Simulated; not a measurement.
# Na3Ga (Fm-3m): relaxations under a series of pressures

Wanted for Na3Ga (Fm-3m): relaxations under a series of pressures.

Program: an electronic-structure code through its Python package. Level of theory: DFT LDA, plane waves, PAW. These are calculated values, not measurements.

## 1. The system

Symmetry: Fm-3m, No. 225, cubic system. The conventional cell has a = 7.651 Å, b = 7.651 Å, c = 7.651 Å, α = 90.00°, β = 90.00°, γ = 90.00°. Na (site symmetry -43m) has 4 Na at 3.31 Å and 4 Ga at 3.31 Å as nearest neighbours. Na (site symmetry m-3m) is surrounded by 8 Na at 3.31 Å. Ga (site symmetry m-3m) has 8 Na at 3.31 Å as nearest neighbours.

The script holds or builds the structure itself.

## 2. The code

The input, na3ga.py:

```python
# -*- coding: utf-8 -*-
from dataclasses import dataclass
import warnings

import dft as az
from ase import Atoms
import numpy as np


@dataclass
class RunConfig:
    xc: str = "LDA"
    occupations: str = "fermi_dirac"
    sigma: float = 0.1
    ecut: int = 450


cfg = RunConfig()

def edges_and_angles(cell):
    cell = np.asarray(cell)
    a, b, c = np.linalg.norm(cell, axis=1)
    cosines = cell[1] @ cell[2] / (b * c), cell[0] @ cell[2] / (a * c), cell[0] @ cell[1] / (a * b)
    return (a, b, c, *np.degrees(np.arccos(cosines)))


def main():
    warnings.simplefilter("ignore", az.DeckWarning)

    atoms = Atoms(
        ["Na", "Na", "Na", "Ga"],
        scaled_positions=[
            [0.25, 0.25, 0.25],
            [0.75, 0.75, 0.75],
            [0.5, 0.5, 0.5],
            [0.0, 0.0, 0.0],
        ],
        cell=[
            [0.0, 3.825621, 3.825621],
            [3.825621, 0.0, 3.825621],
            [3.825621, 3.825621, 0.0],
        ],
        pbc=True,
    )
    crystal = az.Crystal.from_ase(atoms)

    setup = (
        crystal.calculation()
        .functional(cfg.xc)
        .kpoints(5, center="gamma")
        .occupations(cfg.occupations, width=cfg.sigma)
        .pseudopotentials("paw")
        .basis(cfg.ecut)
    )

    rows = []
    for pressure in [0, 2, 4, 6, 8]:
        outcome = setup.relax(cell=True, pressure=pressure, force_tolerance=0.01, max_steps=100).run()
        cell = outcome.lattice.cell_ang
        n_atoms = len(outcome.lattice.sites)
        volume = abs(np.linalg.det(cell)) / n_atoms
        enthalpy = outcome.report["free_energy_ev"] / n_atoms + pressure * volume / 160.21766
        rows.append((pressure, volume, enthalpy, *edges_and_angles(cell)))
        print(f"{pressure} GPa done: {volume:.4f} A^3/atom")

    print(" P (GPa)  V (A^3/atom)  H (eV/atom)     a       b       c")
    for row in rows:
        print("{:8.1f} {:12.4f} {:14.5f} {:7.4f} {:7.4f} {:7.4f}".format(*row[:6]))
    p, v = np.array([row[0] for row in rows], float), np.array([row[1] for row in rows])
    print("mean bulk modulus between rows (GPa):", np.round(-np.diff(p) / np.diff(np.log(v)), 1))


if __name__ == "__main__":
    main()
```

## 3. The calls as engine input

The package turns the script's settings into the engine's input (first run):

```yaml
crystal:
  lattice:
    - [0.0, 3.825621, 3.825621]
    - [3.825621, 0.0, 3.825621]
    - [3.825621, 3.825621, 0.0]
  atoms:
    - { symbol: Na, position: [0.25, 0.25, 0.25] }
    - { symbol: Na, position: [0.75, 0.75, 0.75] }
    - { symbol: Na, position: [0.5, 0.5, 0.5] }
    - { symbol: Ga, position: [0.0, 0.0, 0.0] }
basis:
  ecutwfc: 450.0
kpoints:
  mp_grid:
    grid: [5, 5, 5]
    shift: [0.0, 0.0, 0.0]
hamiltonian:
  xc: lda
  pseudopotentials:
    kind: paw
scf:
  occupations:
    method: fermi_dirac
    width: 0.1
relax:
  f_tol: 0.01
  max_steps: 100
  cell:
    p_target: 0.0
```

## 4. Launch

Command:

```
$ python na3ga.py
```

What it wrote:

```text
0 GPa done: 24.7159 A^3/atom
2 GPa done: 22.5025 A^3/atom
4 GPa done: 21.0085 A^3/atom
6 GPa done: 19.8874 A^3/atom
8 GPa done: 19.0076 A^3/atom
 P (GPa)  V (A^3/atom)  H (eV/atom)     a       b       c
     0.0      24.7159    -2026.67629  5.1902  5.1902  5.1902
     2.0      22.5025    -2026.38278  5.0304  5.0304  5.0304
     4.0      21.0085    -2026.11183  4.9165  4.9165  4.9165
     6.0      19.8874    -2025.85692  4.8274  4.8274  4.8274
     8.0      19.0076    -2025.61438  4.7552  4.7552  4.7552
mean bulk modulus between rows (GPa): [21.3 29.1 36.5 44.2]
```

Wall time 46 s (1 thread of Arm Neoverse V1, shared host); peak memory 0.42 GiB.

## 5. What each run gave

From the records of these 5 runs:

| run | pressure asked (GPa) | energy from run 1 (meV/atom) | final volume (Å³/atom) | pressure (GPa) | SCF cycles in all | CPU time (s) |
| --- | --- | --- | --- | --- | --- | --- |
| 1 | 0 | 0.00 | 24.72 | 0.00 | 44 | 10 |
| 2 | 2 | 12.61 | 22.50 | 1.99 | 40 | 8.8 |
| 3 | 4 | 39.96 | 21.01 | 3.99 | 38 | 8.2 |
| 4 | 6 | 74.61 | 19.89 | 6.00 | 40 | 8.3 |
| 5 | 8 | 112.82 | 19.01 | 7.99 | 46 | 9.6 |

Energies are free energies F = E - TS of the smeared occupations. 

## 6. Path of the relaxation of run 1

Relaxation path:

| step | E - E(step 1) (eV/cell) | largest force component (eV/Å) | pressure (GPa) | volume (Å³) |
| --- | --- | --- | --- | --- |
| 1 | 0.0000 | 0.0000 | -1.66 | 111.98 |
| 2 | -0.0423 | 0.0000 | -1.20 | 107.30 |
| 3 | -0.0745 | 0.0000 | 0.37 | 96.89 |
| 4 | -0.0766 | 0.0000 | -0.05 | 99.14 |
| 5 | -0.0760 | 0.0000 | -0.05 | 99.14 |
| 6 | -0.0760 | 0.0000 | 0.00 | 98.86 |
| 7 | -0.0760 | 0.0000 | 0.00 | 98.86 |

Step 1 is the start. Steps 5, 7 each repeat the geometry before them on a plane-wave basis chosen anew, so the energy can jump there without any move.

Lengths and angles in the start's conventional setting:

«Before» is this run's own start.

|  | before | after | change |
| --- | --- | --- | --- |
| a (Å) | 7.651 | 7.340 | -4.1 % |
| b (Å) | 7.651 | 7.340 | -4.1 % |
| c (Å) | 7.651 | 7.340 | -4.1 % |
| volume (Å³/atom) | 27.99 | 24.72 | -11.7 % |
| shortest distance (Å) | 3.313 | 3.178 | -4.1 % |
| space group (0.01 Å) | Fm-3m | Fm-3m | same |

Forces and stress were held to the start's 48 operations: a distortion of lower symmetry was not tested.

## 7. How the relaxation of run 5 went

Step by step:

```
step  E - E(step 1) (eV/cell)  largest force component (eV/Å)  pressure (GPa)  volume (Å³)
   1                   0.0000                          0.0000           -1.66       111.98
   2                  -0.0732                          0.0000            0.47        96.39
   3                   0.1294                          0.0000            4.71        82.31
   4                   0.4854                          0.0000            9.37        73.97
   5                   0.3640                          0.0000            7.87        76.23
   6                   0.3741                          0.0000            8.00        76.03
   7                   0.3753                          0.0000            7.99        76.03
```

Step 1 is the start. Step 7 repeats the geometry before it on a plane-wave basis chosen anew for that cell, so its energy need not be comparable with the rows above.

Lengths and angles in the start's conventional setting:

«Before» is this run's own start.

|  | before | after | change |
| --- | --- | --- | --- |
| a (Å) | 7.651 | 6.725 | -12.1 % |
| b (Å) | 7.651 | 6.725 | -12.1 % |
| c (Å) | 7.651 | 6.725 | -12.1 % |
| volume (Å³/atom) | 27.99 | 19.01 | -32.1 % |
| shortest distance (Å) | 3.313 | 2.912 | -12.1 % |
| space group (0.01 Å) | Fm-3m | Fm-3m | same |

The run keeps the 48 symmetry operations of the start, so it could not have lowered the symmetry.

Under a set pressure the enthalpy E + pV is minimised, so E itself may rise.

## 8. What came out

| quantity | value |
| --- | --- |
| bulk modulus between neighbouring pressures | 21.3 to 44.2 GPa |
| runs compared | 5 |
| range of energy | 112.82 meV/atom |

**Reading.** The crystal stiffens as it is compressed. The volume falls from 24.72 Å³ an atom at 0 GPa to 19.01 at 8 GPa, by 23.1 %. Between 0 and 2 GPa, -V dP/dV is about 21 GPa, a mean over that step. In run 1, over 4 moves the cell shrank by 11.7 % in volume, and the space group stayed Fm-3m. In run 5, over 5 moves the cell shrank by 32.1 % in volume under the 8 GPa asked, and the space group stayed Fm-3m. At a fixed pressure a relaxation lowers the enthalpy F + PV, while F alone can rise. For a metal this k-point mesh is coarse: on a finer one energies can move by several to tens of meV an atom and pressures by half a GPa or more, differences at one mesh by less. This cell is a computed structure, which may not be the phase found in nature. Symmetry holds the cell in this phase, so another phase that may be stable under pressure is not reached.
